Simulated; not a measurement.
The system is LiFeOF.

```
Fe F O Li
1.0
     2.95892    0.00000    0.00000
     0.00000    4.51565    0.00000
    -0.09322    0.00000    3.02139
Fe F O Li
1 1 1 1
Cartesian
  1.4329 3.4028 1.5107
  1.4329 1.1515 1.5107
  0.0000 3.4180 0.0000
  0.0000 1.1280 0.0000
```

The cell comes from a database or a generator and needn't be the stable form of this composition.

* Program: an electronic-structure code
* Task: single point
* Functional: PBE
* Potentials or basis: built-in PAW
* Cutoff: 420 eV (not typed: the program's choice for these potentials)
* k mesh: 9 × 6 × 9
* Occupations: fermi-dirac, width 0.05 eV
* Spin: collinear spin, ferromagnetic start
* Starting moments: [3.0, 0.0, 0.0, 0.0] μB

On this cell: pressure -5.0 GPa; largest force 0.015 eV/Å; net moment 3.92 μB per cell; site moments Fe +3.31; F +0.06; O +0.24; Li -0.00 μB; band gap on the k mesh none (metal or under the smearing width).

The same run follows on a disturbed copy (atoms moved at random, drawn with an rms of 0.05 Å):

```xyz
4
Lattice="2.9589 0.0000 0.0000 0.0000 4.5156 0.0000 -0.0932 0.0000 3.0214" Properties=species:S:1:pos:R:3 pbc="T T T"
Fe    1.4040    3.4297    1.4793
F     1.4291    1.1465    1.5944
O    -0.0239    3.4270    0.0036
Li    0.0297    1.1167   -0.0375
```

Task: What does the disturbed cell give?

Result: The energy (extrapolated to zero smearing) moves by +3.1 meV/atom; pressure -4.8 GPa; largest force 0.241 eV/Å; net moment 3.92 μB per cell; site moments Fe +3.29; F +0.06; O +0.24; Li -0.00 μB; band gap on the k mesh none (metal or under the smearing width).

Forces in eV/Å, atoms in the order of the input:
```
Fe   0.094 -0.129  0.180
F   -0.051  0.069 -0.127
O   -0.011  0.007 -0.088
Li  -0.033  0.053  0.035
```

Stress tensor (GPa, compression positive):
```
-6.03 -0.05  0.40
-0.05  0.04 -0.01
 0.40 -0.01 -8.32
```

Caveats: a cell with one magnetic atom can't hold antiferromagnetic order, which such compounds often take; semilocal functionals often make such compounds metallic where correlation or magnetic order opens a gap, which also shifts bond lengths.

Time and hardware: of two timed runs behind this (PBE single point; inputs of 4 atoms), the shorter took 25 s of wall time and the longer 35 s, on 2 threads of Arm Neoverse V2. Launch command: `dft run input.yaml --threads 2 --pin off --max-ram 5120MiB --backend cpu --events-out ev --progress --plain --runs-dir out`. The hosts were shared with other jobs. The program was a development build.
